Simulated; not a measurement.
# AlN: response to strain

Aim: deform AlN (zz strain of +1 %) and compute stress, forces and field gradients with LAPW, PAW and all-electron datasets made for the crystal.

Computed with an electronic-structure code (DFT PBEsol, scalar-relativistic, unless a step's input says otherwise).

### Step 1. Starting point

Symmetry: P6_3mc, No. 186, hexagonal system. The conventional cell has a = 3.111 Å, b = 3.111 Å, c = 4.978 Å, α = 90.00°, β = 90.00°, γ = 120.00°. Al (site symmetry 3m) has 4 N at 1.89 to 1.92 Å as nearest neighbours. N (site symmetry 3m) has 4 Al at 1.89 to 1.92 Å as nearest neighbours.

Coordinates:

```cif
data_structure
_symmetry_space_group_name_H-M 'P6_3mc'
_symmetry_Int_Tables_number 186
_cell_length_a 3.1110
_cell_length_b 3.1110
_cell_length_c 4.9780
_cell_angle_alpha 90.000
_cell_angle_beta 90.000
_cell_angle_gamma 120.000
_cell_volume 41.72
loop_
_atom_site_label
_atom_site_type_symbol
_atom_site_symmetry_multiplicity
_atom_site_Wyckoff_symbol
_atom_site_fract_x
_atom_site_fract_y
_atom_site_fract_z
_atom_site_occupancy
Al1 Al 2 b 0.33333 0.66667 0.00000 1
N1 N 2 b 0.33333 0.66667 0.38500 1
```

The file gives the conventional cell by its symmetry; the runs use the cell typed in the input.

Atoms are numbered in the order of the input: Al1, Al2, N3, N4.

### Step 2. The deformed structure

Space group P6_3mc before, P6_3mc after.

### Step 3. LAPW, all electrons

input.yaml

```yaml
crystal:
  lattice:
    - [3.1110021516, 0.0, 0.0]
    - [-1.5555010758, 2.6942068945, 0.0]
    - [0.0, 0.0, 5.02778]
  atoms:
    - { symbol: Al, position: [0.3333333333, 0.6666666667, 0.0] }
    - { symbol: Al, position: [0.6666666667, 0.3333333333, 0.5] }
    - { symbol: "N", position: [0.3333333333, 0.6666666667, 0.385] }
    - { symbol: "N", position: [0.6666666667, 0.3333333333, 0.885] }
kpoints:
  mp_grid: { grid: [10, 10, 6] }
  band_path:
    path:
      - [0.0, 0.0, 0.0]
      - [0.5, 0.0, 0.0]
      - [0.3333333333, 0.3333333333, 0.0]
      - [0.0, 0.0, 0.0]
      - [0.0, 0.0, 0.5]
      - [0.5, 0.0, 0.5]
      - [0.3333333333, 0.3333333333, 0.5]
      - [0.0, 0.0, 0.5]
      - [0.5, 0.0, 0.5]
    npoints: 5
scf:
  occupations: { method: fermi_dirac, width: 0.03 }
hamiltonian:
  xc: pbesol
  pseudopotentials: { kind: all_electron, lapw: { basis_error: 0.001 } }
output:
  forces: true
  stress: true
  eigenvalues: true
```

The run is started by

```bash
dft run input.yaml --threads 1 --pin off --max-ram 4096MiB --backend cpu --events-out ev --progress --plain --runs-dir out
```

What it wrote (excerpt; [...] marks lines left out):

```text
LAPW: plane waves up to 9.982 Å⁻¹, error target 1.0e-3 eV per atom; small_component_spin mean_spin; N in spheres of 0.905 Å, 7 of its electrons in bands, Dirac shells []; Al in spheres of 0.982 Å, 11 of its electrons in bands, Dirac shells []
[...]
Pseudopotentials: kind: all_electron
Pseudopotential: Al, LAPW, valence charge 11, Koelling and Harmon's equation, gaussian nucleus
Pseudopotential: N, LAPW, valence charge 7, Koelling and Harmon's equation, gaussian nucleus
Functional definition: PBEsol
[...]
Crystal: 4 atoms, lattice volume = 42.141 Å³
Basis set: ecut = 379.6555209366735 eV, 699 PW (Γ), exchange–correlation at level 2
Bands: 22, of which v1, the nominal top of the filled ones, is band 18 counted from 1 (17 counted from 0)
Symmetry: 12 space group operations
Space group: P63mc (ITA 186), of the structure as read, at distance tolerance 3.5e-5 Å
k-points: 56 of 600 (time reversal used)
[...]
SCF iter   1: F=—  HF=-16168.840096 eV  |F-HF|=—  |Δ(HF+E_count)|=         —  Δρ=1.45e-1  dr2=1.07e1  ethr=2.98e-2  ⟨swp⟩=2.0  Hψ=8458  notcnv=0
[...]
the basis was enlarged: its passes take 533.0 KiB over the memory plan, 1 of 1 planned eigensolver slots
[...]
SCF iter   8: F=-16164.255107 eV  HF=-16164.255107 eV  |F-HF|=3.27e-9  |Δ(HF+E_count)|=   5.43e-8  Δρ=5.42e-6  dr2=1.20e-8  ethr=6.18e-10  ⟨swp⟩=3.0  Hψ=3692  notcnv=0
[...]
NSCF: frozen V_eff on 41 k-points
SCF converged after 8 iterations
Free energy (F): -16164.255107 eV
[...]
E sigma→0 (E₀):  -16164.255107 eV
Fermi energy:    10.520571 eV
[...]
--- Forces (eV/Å), atoms counted from 1 ---
  atom   1  Al     0.00000000    -0.00000000     0.27735705
  atom   2  Al     0.00000000     0.00000000     0.27735705
  atom   3  N     -0.00000000    -0.00000000    -0.27735610
  atom   4  N      0.00000000     0.00000000    -0.27735610
[...]
--- Stress (GPa, compression-positive) ---
        0.413168       0.000000       0.000000
        0.000000       0.413168       0.000000
        0.000000       0.000000      -4.959926
  P = ⅓ Tr σ = -1.3779 GPa (-13.779 kbar)
--- Band table (eV; the first three rows and the last of 56) ---
  k-point 0: bands = ["-363.6762", "-363.6762", "-91.7218", "-91.7209", "-53.4210", "-53.4107", "-53.3973", "-53.3973", "-53.3956", "-53.3956", "-6.6379", "-4.5228", "2.4566", "7.6238", "7.6238", "8.2512", "8.2512", "8.5002", "12.5206", "15.0628", "18.9026", "19.5279"]
[...]
```

It took 41 s on 1 thread of Arm Neoverse V1, shared host; peak memory 0.37 GiB.

Result: pressure -1.38 GPa; gap 4.02 eV, direct at Γ; largest force 0.277 eV/Å.

### Step 4. PAW with frozen cores

input.yaml

```yaml
crystal:
  lattice:
    - [3.1110021516, 0.0, 0.0]
    - [-1.5555010758, 2.6942068945, 0.0]
    - [0.0, 0.0, 5.02778]
  atoms:
    - { symbol: Al, position: [0.3333333333, 0.6666666667, 0.0] }
    - { symbol: Al, position: [0.6666666667, 0.3333333333, 0.5] }
    - { symbol: "N", position: [0.3333333333, 0.6666666667, 0.385] }
    - { symbol: "N", position: [0.6666666667, 0.3333333333, 0.885] }
kpoints:
  mp_grid: { grid: [10, 10, 6] }
scf:
  occupations: { method: fermi_dirac, width: 0.03 }
hamiltonian:
  xc: pbesol
  pseudopotentials: { kind: paw }
output:
  forces: true
  stress: true
  eigenvalues: true
  efg: { contact_densities: true }
```

The run is started by

```bash
dft run input.yaml --threads 1 --pin off --max-ram 4096MiB --backend cpu --events-out ev --progress --plain --runs-dir out
```

What it wrote:

```text
Engine: dft
Pseudopotentials: kind: paw
Pseudopotential: Al, paw, valence charge 3, recommended cutoff 420 eV (normal)
Pseudopotential: N, paw, valence charge 5, recommended cutoff 420 eV (normal)
Functional definition: PBEsol
  exchange = pbesol_x
  correlation = pbesol_c
Crystal: 4 atoms, lattice volume = 42.141 Å³
Basis set: ecut = 420 eV, 833 PW (Γ), exchange–correlation on 48×48×72 points (8 copies of the dense FFT grid, shifted against one another)
Bands: 12, of which v1, the nominal top of the filled ones, is band 8 counted from 1 (7 counted from 0)
Symmetry: 12 space group operations
Space group: P63mc (ITA 186), of the structure as read, at distance tolerance 3.5e-5 Å
k-points: 56 of 600 (time reversal used)
Non-local potential: Al, projectors of the file, l = 0: 2, l = 1: 2, l = 2: 1
Non-local potential: N, projectors of the file, l = 0: 2, l = 1: 2, l = 2: 1
PAW form: soft (Blöchl's): semilocal exchange-correlation on the pseudo side does not see the compensation charge
PAW frozen core: Al, regenerated for the run's functional, and the local potential with it (the file was generated under x = pbe(κ = 0.804, μ = 0.2195149727645171), c = pbe(β = 0.06672455060314922))
PAW frozen core: N, regenerated for the run's functional, and the local potential with it (the file was generated under x = pbe(κ = 0.804, μ = 0.2195149727645171), c = pbe(β = 0.06672455060314922))
PAW one-centre angular grid: Al, 110 points (default); XC on 64 Gauss nodes
PAW one-centre angular grid: N, 110 points (default); XC on 64 Gauss nodes
Initial density: superposition of atomic densities (neutral atoms: chi_scale 0, normalization atom), corrected by the library's trained network
Initial wavefunctions: pseudopotential atomic-orbital guess
Functional: x = pbesol(κ = 0.804, μ = 0.12345679012345678), c = pbesol(β = 0.046)
SCF iter   1: F=—  HF=-1811.920420 eV  |F-HF|=—  |Δ(HF+E_count)|=         —  Δρ=1.04e-2  dr2=4.82e-2  ethr=1.77e-3  ⟨swp⟩=5.9  Hψ=4496  notcnv=0
preconditioner: auto → none  [insulator: Δε(μ)=3.931 eV  Ē_g=12.895 eV  σ=0.030 eV  W_gap=1.00  n_scr=2 (ndim 8)  ℏωp=22.9 eV  f_vac=0.000  D(μ)=0.00/eV (n_scr^D=0)  ε∞_Penn≈4.1]
SCF iter   2: F=—  HF=-1811.906782 eV  |F-HF|=—  |Δ(HF+E_count)|=   1.36e-2  Δρ=1.30e-3  dr2=7.67e-4  ethr=3.01e-4  ⟨swp⟩=2.9  Hψ=1675  notcnv=0
SCF iter   3: F=—  HF=-1811.906632 eV  |F-HF|=—  |Δ(HF+E_count)|=   1.50e-4  Δρ=4.79e-4  dr2=5.29e-5  ethr=4.79e-6  ⟨swp⟩=2.0  Hψ=1055  notcnv=0
SCF iter   4: F=—  HF=-1811.906491 eV  |F-HF|=—  |Δ(HF+E_count)|=   1.41e-4  Δρ=2.05e-5  dr2=6.94e-8  ethr=6.25e-10  ⟨swp⟩=4.9  Hψ=3773  notcnv=0
iter 5 did not close the SCF: its close was put off for the readings that it lacked (scf_convergence_deferred on its scf_iter line)
SCF iter   5: F=-1811.906491 eV  HF=-1811.906491 eV  |F-HF|=2.23e-10  |Δ(HF+E_count)|=   3.34e-8  Δρ=1.67e-6  dr2=4.16e-10  ethr=4.34e-10  ⟨swp⟩=2.4  Hψ=1128  notcnv=0
SCF iter   6: F=-1811.906491 eV  HF=-1811.906491 eV  |F-HF|=1.18e-11  |Δ(HF+E_count)|=  2.98e-10  Δρ=2.96e-7  dr2=2.48e-11  ethr=2.60e-12  ⟨swp⟩=1.0  Hψ=1928  notcnv=0
SCF 1 converged in 6 iterations: F = -1811.906491 eV  dr2 = 2.48e-11
SCF converged after 6 iterations
Free energy (F): -1811.906491 eV
Harris-Foulkes:  -1811.906491 eV  (|F-HF|=1.18e-11)
Internal energy: -1811.906491 eV  (E = F + TS)
E sigma→0 (E₀):  -1811.906491 eV
Fermi energy:    8.996384 eV
--- Per-component energies (eV) ---
  E_band       = 27.525723
  E_kinetic    = 316.897607
  E_local      = -447.486779  (includes V_loc(G=0)·N_el)
  E_nonlocal   = 111.159193
  E_hartree    = 154.073422
  E_xc         = -201.195306
  E_vxc        = -214.692938  (∫ρ·V_xc dr)
  E_paw        = -1155.391730  (= ΣΔE_a)
  E_vpaw       = -46.498387  (= ΣTr[D̂ρ^β])
  E_aug_tail   = 0.000188  (compensation charges beyond the density's cutoff)
  E_ewald      = -590.057562
  E_core_change = 0.094476  (= ΣΔE_core)
  E_smearing   = -0.000000  (= −TS)
  E_closure    = 0.000000  (closes the sum)
  Σ components = -1811.906491   (vs F -1811.906491, Δ=0.00e0)
--- Forces (eV/Å), atoms counted from 1 ---
  atom   1  Al     0.00000000    -0.00000000     0.27721472
  atom   2  Al    -0.00000000     0.00000000     0.27721472
  atom   3  N     -0.00000000     0.00000000    -0.27721379
  atom   4  N      0.00000000    -0.00000000    -0.27721379
  max |Σ_I F_I| component: 1.85e-6 eV/Å
--- Stress (GPa, compression-positive) ---
        0.559893       0.000000       0.000000
        0.000000       0.559893      -0.000000
        0.000000       0.000000      -4.842652
  P = ⅓ Tr σ = -1.2410 GPa (-12.410 kbar)
--- PAW observables at the nuclei: V_zz in 10²¹ V/m², potentials from the cell's mean, atoms counted from 1 ---
  atom   1  Al V_zz =    +1.033527   η = 0.0000   by run symmetry: allowed
            electrostatic potential = -1231.155726 V   contact ρ = 10040.066340 e/Å³
  atom   2  Al V_zz =    +1.033527   η = 0.0000   by run symmetry: allowed
            electrostatic potential = -1231.155726 V   contact ρ = 10040.066340 e/Å³
  atom   3  N  V_zz =    +0.218320   η = 0.0000   by run symmetry: allowed
            electrostatic potential = -516.125788 V   contact ρ = 1402.671632 e/Å³
  atom   4  N  V_zz =    +0.218320   η = 0.0000   by run symmetry: allowed
            electrostatic potential = -516.125788 V   contact ρ = 1402.671632 e/Å³
--- Band table (eV; the first three rows and the last of 56) ---
  k-point 0: bands = ["-8.1453", "-6.0369", "0.9452", "6.1061", "6.1061", "6.7311", "6.7311", "6.9808", "10.9914", "13.5458", "17.3804", "18.0129"]
  k-point 1: bands = ["-8.0408", "-6.2405", "1.3138", "6.1459", "6.1459", "6.3580", "6.6874", "6.6874", "11.5077", "13.6076", "17.2046", "17.9863"]
  k-point 2: bands = ["-7.7381", "-6.7249", "2.2828", "5.0463", "6.2558", "6.2558", "6.5684", "6.5684", "12.4872", "13.6548", "16.9191", "17.8449"]
  k-point 55: bands = ["-5.6208", "-5.6208", "2.0397", "2.0397", "3.2789", "3.2789", "6.1296", "6.1296", "13.8349", "13.8349", "14.9700", "14.9700"]
```

Run time: 4 s. Hardware: 1 thread of Arm Neoverse V1, shared host; peak memory 0.33 GiB.

Read from it: pressure -1.24 GPa; gap on the k mesh 4.01 eV; largest force 0.277 eV/Å; Vzz Al1 1.03 (η = 0.00), N3 0.22 (η = 0.00) (10²¹ V/m²).

### Step 5. All-electron PAW on datasets made for the crystal

input.yaml: that of step 4 with these lines changed.

```diff
@@ -16,3 +16,3 @@
   xc: pbesol
-  pseudopotentials: { kind: paw }
+  pseudopotentials: { kind: all_electron, datasets: crystal }
 output:
```

The run is started by

```bash
dft run input.yaml --threads 1 --pin off --max-ram 4096MiB --backend cpu --events-out ev --progress --plain --runs-dir out
```

What it wrote:

```text
hamiltonian.pseudopotentials.datasets: crystal makes datasets for this crystal and solves the spheres of its atoms anew in each pass: cutoff 360.0 eV, the density's 1800.0 eV; for an error of 0.50 meV an atom under PBE, 2.0 meV for the cell; an energy difference from a run of another recipe may be off by several times the error for the cell, under r2SCAN by more, where some 0.1 meV an atom stays at smaller errors; N in spheres of 1.000 Å, 5 of its electrons in bands; Al in spheres of 0.884 Å, 3 of its electrons in bands, 8 on its site; only band paths and densities of states list, in semicore columns, the levels of the semicore shells that are solved separately: 2s of Al, 2p of Al
Engine: dft
Pseudopotentials: kind: all_electron
Pseudopotential: Al, paw, valence charge 11, recommended cutoff 360 eV (normal), Koelling and Harmon's equation, gaussian nucleus
Pseudopotential: N, paw, valence charge 5, recommended cutoff 360 eV (normal), Koelling and Harmon's equation, gaussian nucleus
Functional definition: PBEsol
  exchange = pbesol_x
  correlation = pbesol_c
Crystal: 4 atoms, lattice volume = 42.141 Å³
Basis set: ecut = 360 eV, 663 PW (Γ), exchange–correlation on 48×48×72 points (8 copies of the dense FFT grid, shifted against one another)
Bands: 12, of which v1, the nominal top of the filled ones, is band 8 counted from 1 (7 counted from 0)
Symmetry: 12 space group operations
Space group: P63mc (ITA 186), of the structure as read, at distance tolerance 3.5e-5 Å
k-points: 56 of 600 (time reversal used)
Non-local potential: Al, projectors of the file, l = 0: 1, l = 1: 1
Non-local potential: N, projectors of the file, l = 0: 1, l = 1: 2
PAW form: soft (Blöchl's): semilocal exchange-correlation on the pseudo side does not see the compensation charge
PAW one-centre angular grid: Al, 110 points (default); XC on its mesh's 1857 points in the sphere
PAW one-centre angular grid: N, 110 points (default); XC on its mesh's 1957 points in the sphere
Initial density: superposition of atomic densities (neutral atoms: chi_scale 0, normalization atom)
Initial wavefunctions: pseudopotential atomic-orbital guess
Functional: x = pbesol(κ = 0.804, μ = 0.12345679012345678), c = pbesol(β = 0.046)
iter 1 solved again at ethr=9.43e-2 eV; its pass at ethr=1.00e-1 eV (dr2=1.51e1 eV) is discarded
SCF iter   1: F=—  HF=-16168.317972 eV  |F-HF|=—  |Δ(HF+E_count)|=         —  Δρ=1.76e-1  dr2=1.50e1  ethr=9.43e-2  ⟨swp⟩=2.0  Hψ=4115  notcnv=0
preconditioner: auto → none  [insulator: Δε(μ)=5.552 eV  Ē_g=14.442 eV  σ=0.030 eV  W_gap=1.00  n_scr=2 (ndim 8)  ℏωp=22.9 eV  f_vac=0.000  D(μ)=0.00/eV (n_scr^D=0)  ε∞_Penn≈3.5]
SCF iter   2: F=—  HF=-16164.825680 eV  |F-HF|=—  |Δ(HF+E_count)|=    3.49e0  Δρ=8.79e-2  dr2=2.01e0  ethr=9.37e-2  ⟨swp⟩=3.4  Hψ=1955  notcnv=0
iter 3 solved again at ethr=7.06e-4 eV; its pass at ethr=1.26e-2 eV (dr2=1.13e-1 eV) is discarded
SCF iter   3: F=—  HF=-16164.250226 eV  |F-HF|=—  |Δ(HF+E_count)|=   5.75e-1  Δρ=2.20e-2  dr2=1.12e-1  ethr=7.06e-4  ⟨swp⟩=2.4  Hψ=3117  notcnv=0  defer=4
SCF iter   4: F=—  HF=-16164.255799 eV  |F-HF|=—  |Δ(HF+E_count)|=   5.57e-3  Δρ=3.05e-3  dr2=3.09e-3  ethr=6.99e-4  ⟨swp⟩=2.0  Hψ=1345  notcnv=0  defer=1
SCF iter   5: F=—  HF=-16164.256270 eV  |F-HF|=—  |Δ(HF+E_count)|=   4.71e-4  Δρ=5.89e-4  dr2=9.94e-5  ethr=1.93e-5  ⟨swp⟩=3.4  Hψ=2065  notcnv=0  defer=3
SCF iter   6: F=—  HF=-16164.256256 eV  |F-HF|=—  |Δ(HF+E_count)|=   1.35e-5  Δρ=1.41e-4  dr2=4.42e-6  ethr=6.21e-7  ⟨swp⟩=3.0  Hψ=1311  notcnv=0
SCF iter   7: F=—  HF=-16164.256259 eV  |F-HF|=—  |Δ(HF+E_count)|=   3.15e-6  Δρ=2.56e-5  dr2=1.90e-7  ethr=2.76e-8  ⟨swp⟩=3.0  Hψ=1569  notcnv=0
SCF iter   8: F=-16164.256259 eV  HF=-16164.256259 eV  |F-HF|=7.78e-9  |Δ(HF+E_count)|=   5.50e-8  Δρ=7.03e-6  dr2=1.05e-8  ethr=1.19e-9  ⟨swp⟩=3.0  Hψ=1407  notcnv=0
SCF 1 converged in 8 iterations: F = -16164.256256 eV  dr2 = 1.05e-8
  Residual-converged pass: ⟨swp⟩=3.0  Hψ=1515  notcnv=0  max |occ|·‖R‖ = 6.6e-6 eV (tolerance 6.7e-6 eV)  dr2=1.05e-8  dr2_onsite=6.39e-9  max |Δocc| = 0.0e0
SCF converged after 8 iterations
Free energy (F): -16164.256256 eV
Harris-Foulkes:  -16164.256256 eV  (|F-HF|=7.78e-9)
Internal energy: -16164.256256 eV  (E = F + TS)
E sigma→0 (E₀):  -16164.256256 eV
Past the cutoff: the bands carry plane waves up to 1.75 times it, of which those up to 1.5 times it add -0.000154 eV an atom, each by itself; the spheres take 0.000143 eV an atom off the energy for waves past 1.75 times it
By the cutoff:   a pressure is off by up to 0.008 GPa (1.2 times the spheres' own share and the shells' term, over an atom's volume, and 0.004 GPa: a bound that held against runs at twice the plane waves)
Past the cutoffs: a stress includes 0.0079 GPa for waves and charges beyond them, in addition to the slope of what the spheres take
In the spheres:  the bands' charges fall short by 7.2e-7 e at most (sound up to 1e-3), those of shells solved beside the bands by 3.4e-7 e (sound up to 5e-4)
Fermi energy:    10.520544 eV
--- Per-component energies (eV) ---
  The terms above E_closure are by the made datasets' own strengths, without shells solved beside the bands.
--- Forces (eV/Å), atoms counted from 1 ---
  atom   1  Al    -0.00000000    -0.00000000     0.27743049
  atom   2  Al    -0.00000000     0.00000000     0.27743049
  atom   3  N     -0.00000000    -0.00000000    -0.27743652
  atom   4  N      0.00000000     0.00000000    -0.27743652
  max |Σ_I F_I| component: 1.21e-5 eV/Å
--- Stress (GPa, compression-positive) ---
        0.409808       0.000000       0.000000
        0.000000       0.409808      -0.000000
        0.000000       0.000000      -4.962789
  P = ⅓ Tr σ = -1.3811 GPa (-13.811 kbar)
  It holds what live shells' own plane waves past their cutoff add
--- PAW observables at the nuclei: V_zz in 10²¹ V/m², potentials from the cell's mean, atoms counted from 1 ---
  atom   1  Al V_zz =    +1.021567   η = 0.0000   by run symmetry: allowed
            electrostatic potential = -1229.612269 V   contact ρ = 10046.070224 e/Å³
  atom   2  Al V_zz =    +1.021567   η = 0.0000   by run symmetry: allowed
            electrostatic potential = -1229.612269 V   contact ρ = 10046.070224 e/Å³
  atom   3  N  V_zz =    +0.223188   η = 0.0000   by run symmetry: allowed
            electrostatic potential = -515.345417 V   contact ρ = 1402.911732 e/Å³
  atom   4  N  V_zz =    +0.223188   η = 0.0000   by run symmetry: allowed
            electrostatic potential = -515.345417 V   contact ρ = 1402.911732 e/Å³
--- Band table (eV; the first three rows and the last of 56) ---
  k-point 0: bands = ["-6.6379", "-4.5228", "2.4565", "7.6238", "7.6238", "8.2511", "8.2511", "8.5002", "12.5206", "15.0627"]
  k-point 1: bands = ["-6.5331", "-4.7271", "2.8258", "7.6636", "7.6636", "7.8771", "8.2069", "8.2069", "13.0357", "15.1249"]
  k-point 2: bands = ["-6.2293", "-5.2130", "3.7966", "6.5647", "7.7739", "7.7739", "8.0876", "8.0876", "14.0135", "15.1742"]
  k-point 55: bands = ["-4.1044", "-4.1044", "3.5506", "3.5506", "4.7921", "4.7921", "7.6455", "7.6455", "15.3553", "15.3553"]
```

Run time: 12 s. Hardware: 1 thread of Arm Neoverse V1, shared host; peak memory 0.56 GiB.

Result: pressure -1.38 GPa; gap on the k mesh 4.02 eV; largest force 0.277 eV/Å; Vzz Al1 1.02 (η = 0.00), N3 0.22 (η = 0.00) (10²¹ V/m²).

### Step 6. Side by side

Stress (GPa, compression positive):

```
          method    xx    yy     zz    yz    xz    xy
            LAPW  0.41  0.41  -4.96  0.00  0.00  0.00
             PAW  0.56  0.56  -4.84  0.00  0.00  0.00
crystal datasets  0.41  0.41  -4.96  0.00  0.00  0.00
```

Forces (eV/Å):

```csv
atom,LAPW x,LAPW y,LAPW z,PAW x,PAW y,PAW z,crystal datasets x,crystal datasets y,crystal datasets z
Al1,0.000,0.000,0.277,0.000,0.000,0.277,0.000,0.000,0.277
Al2,0.000,0.000,0.277,0.000,0.000,0.277,0.000,0.000,0.277
N3,0.000,0.000,-0.277,0.000,0.000,-0.277,0.000,0.000,-0.277
N4,0.000,0.000,-0.277,0.000,0.000,-0.277,0.000,0.000,-0.277
```

| method | pressure (GPa) | gap on the k mesh (eV) | largest force (eV/Å) | Vzz Al1 (10²¹ V/m²) | Vzz N3 (10²¹ V/m²) | SCF cycles, all passes |
| --- | --- | --- | --- | --- | --- | --- |
| LAPW | -1.38 | 4.02 | 0.277 | – | – | 8 |
| PAW | -1.24 | 4.01 | 0.277 | 1.03 | 0.22 | 6 |
| crystal datasets | -1.38 | 4.02 | 0.277 | 1.02 | 0.22 | 8 |

### Step 7. Outcome

| quantity | value |
| --- | --- |
| pressure | LAPW -1.38, PAW -1.24, crystal datasets -1.38 GPa |
| largest shear or deviatoric stress (LAPW) | 3.58 GPa |

The largest part of the stress beyond the pressure is 3.58 GPa in size, in the zz component; the atoms are carried along and not relaxed. No run of the undeformed cell stands beside it, so the pressure holds what the given cell had before the change. PAW: stress within 0.15 GPa of LAPW, forces within 1 meV/Å. Crystal datasets: stress within 0.01 GPa of LAPW, forces within 1 meV/Å.
